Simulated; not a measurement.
# C₂H₆BN: one molecule under many settings, part 2 of 2

Gaussian basis; the settings change from run to run. The steps go on from the part before.

## (7) RPA/def2-mTZVP

This run has atoms shaken by 0.03 Å.

in.yaml reads:

```yaml
crystal:
  periodic: [false, false, false]
  atoms:
    - {symbol: B, position_ang: [-0.166744, 0.685653, -0.914074]}
    - {symbol: C, position_ang: [0.127127, 0.771904, 0.542195]}
    - {symbol: C, position_ang: [0.112661, -0.750722, 0.505962]}
    - {symbol: N, position_ang: [-0.192220, -0.701048, -0.879005]}
    - {symbol: H, position_ang: [-0.423684, 1.472125, -1.863477]}
    - {symbol: H, position_ang: [-0.594777, 1.217362, 1.249669]}
    - {symbol: H, position_ang: [1.116659, 1.255277, 0.947395]}
    - {symbol: H, position_ang: [-0.698015, -1.233984, 1.080559]}
    - {symbol: H, position_ang: [1.084438, -1.261193, 0.738602]}
    - {symbol: H, position_ang: [-0.288161, -1.442193, -1.556315]}
basis:
  gaussian: {orbitals: def2-mTZVP}
hamiltonian: {xc: {name: r2SCAN}}
correlation: {method: rpa}
```

The run is started by

```
dft run in.yaml --threads 2 --pin off --events-out ev --progress --plain --max-ram 4352MiB
```

The program printed, shortened:

```text
Functional definition: r2SCAN
  name "r2SCAN"
  cite "Furness, Kaplan, Ning, Perdew & Sun, J. Phys. Chem. Lett. 11, 8208 (2020) doi:10.1021/acs.jpclett.0c02405"
  cite "Furness, Kaplan, Ning, Perdew & Sun, J. Phys. Chem. Lett. 11, 9248 (2020) doi:10.1021/acs.jpclett.0c03077"
  parent r2scan
[...]
898 factors; integrals over basis functions are off by at most 1.4e-3 eV
[...]
mean field -4336.15621186 eV, -159.3508016336 hartree, gradient 3.4e-6 eV, S^2 0.000000; 0 other end points of the search recorded, 0 dependent functions left out
4 core orbitals not correlated: weight in the atoms' cores, before any rotation towards them, 1.000 or more for the frozen orbitals, at most 0.000 for the correlated occupied ones
reference -4309.27347248 eV, -158.3628791831 hartree; 11, 11 occupied and 79, 79 virtual orbitals, 898 factors
Total energy: -4331.36029654 eV, -159.1745549963 hartree
```

Run time: 2.4 s. Hardware: 2 threads of AMD EPYC 9B14, shared host.

## (8) HSE06/cc-pVDZ

in.yaml reads:

```yaml
crystal:
  periodic: [false, false, false]
  atoms:
    - {symbol: B, position_ang: [-0.199493, 0.702568, -0.937626]}
    - {symbol: C, position_ang: [0.148939, 0.787243, 0.616912]}
    - {symbol: C, position_ang: [0.125478, -0.760051, 0.533973]}
    - {symbol: N, position_ang: [-0.193132, -0.690590, -0.889156]}
    - {symbol: H, position_ang: [-0.402521, 1.441512, -1.854312]}
    - {symbol: H, position_ang: [-0.609332, 1.213487, 1.276125]}
    - {symbol: H, position_ang: [1.118523, 1.208009, 0.889088]}
    - {symbol: H, position_ang: [-0.653303, -1.240542, 1.135090]}
    - {symbol: H, position_ang: [1.083356, -1.246067, 0.746045]}
    - {symbol: H, position_ang: [-0.335414, -1.466869, -1.513138]}
basis:
  gaussian: {orbitals: cc-pVDZ}
hamiltonian: {xc: {name: HSE06}}
```

Launched as before.

The program printed, shortened:

```text
Functional definition: HSE06
  name "HSE06"
  cite "Heyd, Scuseria & Ernzerhof, J. Chem. Phys. 118, 8207 (2003) doi:10.1063/1.1564060"
  cite "Krukau, Vydrov, Izmaylov & Scuseria, J. Chem. Phys. 125, 224106 (2006) doi:10.1063/1.2404663"
  cite "Heyd & Scuseria, J. Chem. Phys. 120, 7274 (2004) doi:10.1063/1.1668634"
  cite "Ernzerhof & Perdew, J. Chem. Phys. 109, 3313 (1998) doi:10.1063/1.476928"
  cite "Perdew, Burke & Ernzerhof, Phys. Rev. Lett. 77, 3865 (1996) doi:10.1103/PhysRevLett.77.3865"
  parent pbe
[...]
  # The whole range is PBE's own exchange, as in plane waves. The composition of these papers is wPBEh.
[...]
1078 factors; their error is unknown
79 factors; integrals over basis functions are off by at most 3.3e-7 eV
[...]
mean field -4332.88357902 eV, -159.2305345950 hartree, gradient 2.4e-5 eV, S^2 0.000000; 0 other end points of the search recorded, 0 dependent functions left out
reference -4332.88361283 eV, -159.2305358375 hartree; 15, 15 occupied and 71, 71 virtual orbitals, 1078 factors
Total energy: -4332.88361283 eV, -159.2305358375 hartree
```

It took 0.85 s on 2 threads of AMD EPYC 9B14, shared host.

## (9) CAM-B3LYP/def2-SVP

Set apart from the defaults: coordinates scaled by 1.12, D4 dispersion, the search for lower states set to light.

in.yaml reads:

```yaml
crystal:
  periodic: [false, false, false]
  atoms:
    - {symbol: B, position_ang: [-0.223432, 0.786876, -1.050141]}
    - {symbol: C, position_ang: [0.166812, 0.881712, 0.690941]}
    - {symbol: C, position_ang: [0.140535, -0.851257, 0.598049]}
    - {symbol: N, position_ang: [-0.216308, -0.773461, -0.995855]}
    - {symbol: H, position_ang: [-0.450824, 1.614494, -2.076829]}
    - {symbol: H, position_ang: [-0.682452, 1.359105, 1.429260]}
    - {symbol: H, position_ang: [1.252745, 1.352970, 0.995778]}
    - {symbol: H, position_ang: [-0.731700, -1.389407, 1.271300]}
    - {symbol: H, position_ang: [1.213358, -1.395595, 0.835571]}
    - {symbol: H, position_ang: [-0.375663, -1.642893, -1.694715]}
basis:
  gaussian: {orbitals: def2-SVP}
hamiltonian: {xc: {name: CAM-B3LYP}, dispersion: d4}
scf: {lower_state_search: light}
output: {forces: true}
```

Launched as before.

The program printed, shortened:

```text
Functional definition: CAM-B3LYP
  name "CAM-B3LYP"
  cite "Yanai, Tew & Handy, Chem. Phys. Lett. 393, 51 (2004) doi:10.1016/j.cplett.2004.06.011"
  cite "Iikura, Tsuneda, Yanai & Hirao, J. Chem. Phys. 115, 3540 (2001) doi:10.1063/1.1383587"
  cite "Becke, Phys. Rev. A 38, 3098 (1988) doi:10.1103/PhysRevA.38.3098"
  cite "Lee, Yang & Parr, Phys. Rev. B 37, 785 (1988) doi:10.1103/PhysRevB.37.785"
  cite "Vosko, Wilk & Nusair, Can. J. Phys. 58, 1200 (1980) doi:10.1139/p80-159"
[...]
  # Exact exchange under (alpha + beta erf(omega r))/r, Becke's under what is left of 1/r.
[...]
892 factors; integrals over basis functions are off by at most 1.4e-3 eV
256 factors; integrals over basis functions are off by at most 1.3e-5 eV
[...]
mean field -4329.80519634 eV, -159.1174061182 hartree, gradient 4.8e-5 eV, S^2 0.000000; 0 other end points of the search recorded, 0 dependent functions left out
[...]
Atom 0 at    -0.223432     0.786876    -1.050141 Å, force     0.236202    -3.158043     1.103518 eV/Å
Atom 1 at     0.166812     0.881712     0.690941 Å, force    -0.153675    -0.933332    -0.675451 eV/Å
Atom 2 at     0.140535    -0.851257     0.598049 Å, force    -0.187478     0.532983    -0.842210 eV/Å
Atom 3 at    -0.216308    -0.773461    -0.995855 Å, force     0.292584     2.041859     1.275436 eV/Å
Atom 4 at    -0.450824     1.614494    -2.076829 Å, force     0.410154    -1.512003     1.851566 eV/Å
Atom 5 at    -0.682452     1.359105     1.429260 Å, force     2.048408    -1.285728    -1.821394 eV/Å
Atom 6 at     1.252745     1.352970     0.995778 Å, force    -2.637321    -1.270798    -0.771613 eV/Å
Atom 7 at    -0.731700    -1.389407     1.271300 Å, force     2.091152     1.360589    -1.770295 eV/Å
Atom 8 at     1.213358    -1.395595     0.835571 Å, force    -2.638249     1.375762    -0.710877 eV/Å
Atom 9 at    -0.375663    -1.642893    -1.694715 Å, force     0.538224     2.848710     2.361321 eV/Å
Dipole moment:     0.008730    -0.258270     0.042609 e Å
```

It took 1.1 s on 2 threads of AMD EPYC 9B14, shared host.

Largest force 3.739 eV/Å, dipole 1.26 D.

## (10) revPBE/x2c-TZVPPall

Options: density fitting with def2-universal-jkfit, a point charge of 1.00 e beside it, D3(BJ) dispersion.

in.yaml reads:

```yaml
crystal:
  periodic: [false, false, false]
  atoms:
    - {symbol: B, position_ang: [-0.199493, 0.702568, -0.937626]}
    - {symbol: C, position_ang: [0.148939, 0.787243, 0.616912]}
    - {symbol: C, position_ang: [0.125478, -0.760051, 0.533973]}
    - {symbol: N, position_ang: [-0.193132, -0.690590, -0.889156]}
    - {symbol: H, position_ang: [-0.402521, 1.441512, -1.854312]}
    - {symbol: H, position_ang: [-0.609332, 1.213487, 1.276125]}
    - {symbol: H, position_ang: [1.118523, 1.208009, 0.889088]}
    - {symbol: H, position_ang: [-0.653303, -1.240542, 1.135090]}
    - {symbol: H, position_ang: [1.083356, -1.246067, 0.746045]}
    - {symbol: H, position_ang: [-0.335414, -1.466869, -1.513138]}
basis:
  gaussian: {orbitals: x2c-TZVPPall, fitting: {mean_field: def2-universal-jkfit}, point_charges: [{charge: 1.00, position_ang: [3.716, -0.684, -0.277]}]}
hamiltonian: {xc: {name: revPBE}, dispersion: d3bj}
```

The command is unchanged.

The program printed:

```text
Functional definition: revPBE
  name "revPBE"
  cite "Zhang & Yang, Phys. Rev. Lett. 80, 890 (1998) doi:10.1103/PhysRevLett.80.890"
  cite "Perdew, Burke & Ernzerhof, Phys. Rev. Lett. 77, 3865 (1996) doi:10.1103/PhysRevLett.77.3865"
  parameter kappa = 1.245
  parameter beta = 0.06672455060314922
  exchange = pbe_x(kappa = kappa, mu = beta*pi^2/3)
  correlation = pbe_c(beta = beta)
410 factors; integrals over basis functions are off by at most 9.0e-1 eV
mean field evaluation 1: about -4326.6586 eV, gradient 7.8e1 eV
mean field evaluation 2: about -4282.0779 eV, gradient 1.5e2 eV
mean field evaluation 4: about -4339.7451 eV, gradient 1.9e1 eV
mean field evaluation 8: about -4340.5496 eV, gradient 3.0e-1 eV
mean field evaluation 16: about -4340.5498 eV, gradient 3.0e-5 eV
mean field -4340.54976384 eV, -159.5122616907 hartree, gradient 3.0e-5 eV, S^2 0.000000; 0 other end points of the search recorded, 0 dependent functions left out
reference -4340.54981598 eV, -159.5122636069 hartree; 15, 15 occupied and 193, 193 virtual orbitals, 410 factors
Total energy: -4340.99913341 eV, -159.5287757177 hartree
Relativity: scalar
```

Wall time 1.4 s (2 threads of AMD EPYC 9B14, shared host).

## (11) The runs in one table

| level | charge | multiplicity | geometry | functions | energy (eV) | time |
| --- | --- | --- | --- | --- | --- | --- |
| B3LYP5/def2-SVPD | 0 | 1 | relaxed | 128 | -4334.237 | 2.5 s |
| r2SCANh/aug-cc-pVTZ | 0 | 1 | relaxed | 322 | -4336.926 | 39 s |
| revPBE/def2-TZVPP | 0 | 1 | scaled | 208 | -4338.642 | 1.6 s |
| wB97X-V/def2-mTZVPP | 0 | 1 | relaxed | 111 | -4340.128 | 3.8 s |
| revPBE/def2-mTZVPP | 1 | 2 | relaxed, point charge | 111 | -4327.593 | 11 s |
| RPA/def2-mTZVP | 0 | 1 | shaken | 94 | -4331.360 | 2.4 s |
| HSE06/cc-pVDZ | 0 | 1 | relaxed | 86 | -4332.884 | 0.85 s |
| CAM-B3LYP/def2-SVP | 0 | 1 | scaled | 86 | -4329.933 | 1.1 s |
| revPBE/x2c-TZVPPall | 0 | 1 | relaxed, point charge | 208 | -4340.999 | 1.4 s |

## (12) Outcome

The summary covers parts 1 to 2.

```
                                         quantity                      value
                                             runs                          9
                                         quickest      HSE06/cc-pVDZ, 0.85 s
                                          slowest  r2SCANh/aug-cc-pVTZ, 39 s
spread of total energies, same state and geometry                     7.2 eV
                  dipole, same state and geometry             1.37 to 1.38 D
```

What this shows: Run time spans a factor of 46, from HSE06/cc-pVDZ to r2SCANh/aug-cc-pVTZ. The jobs differ in tasks and options as well as level. Total energies at one charge and spin differ by 7 eV between levels, so only differences within one level mean anything. At the PBE0-D4/def2-TZVP geometry and in the same state, runs without warnings or point charges leave forces up to 0.40 eV/Å (wB97X-V/def2-mTZVPP), against 3.7 eV/Å where the atoms were moved.
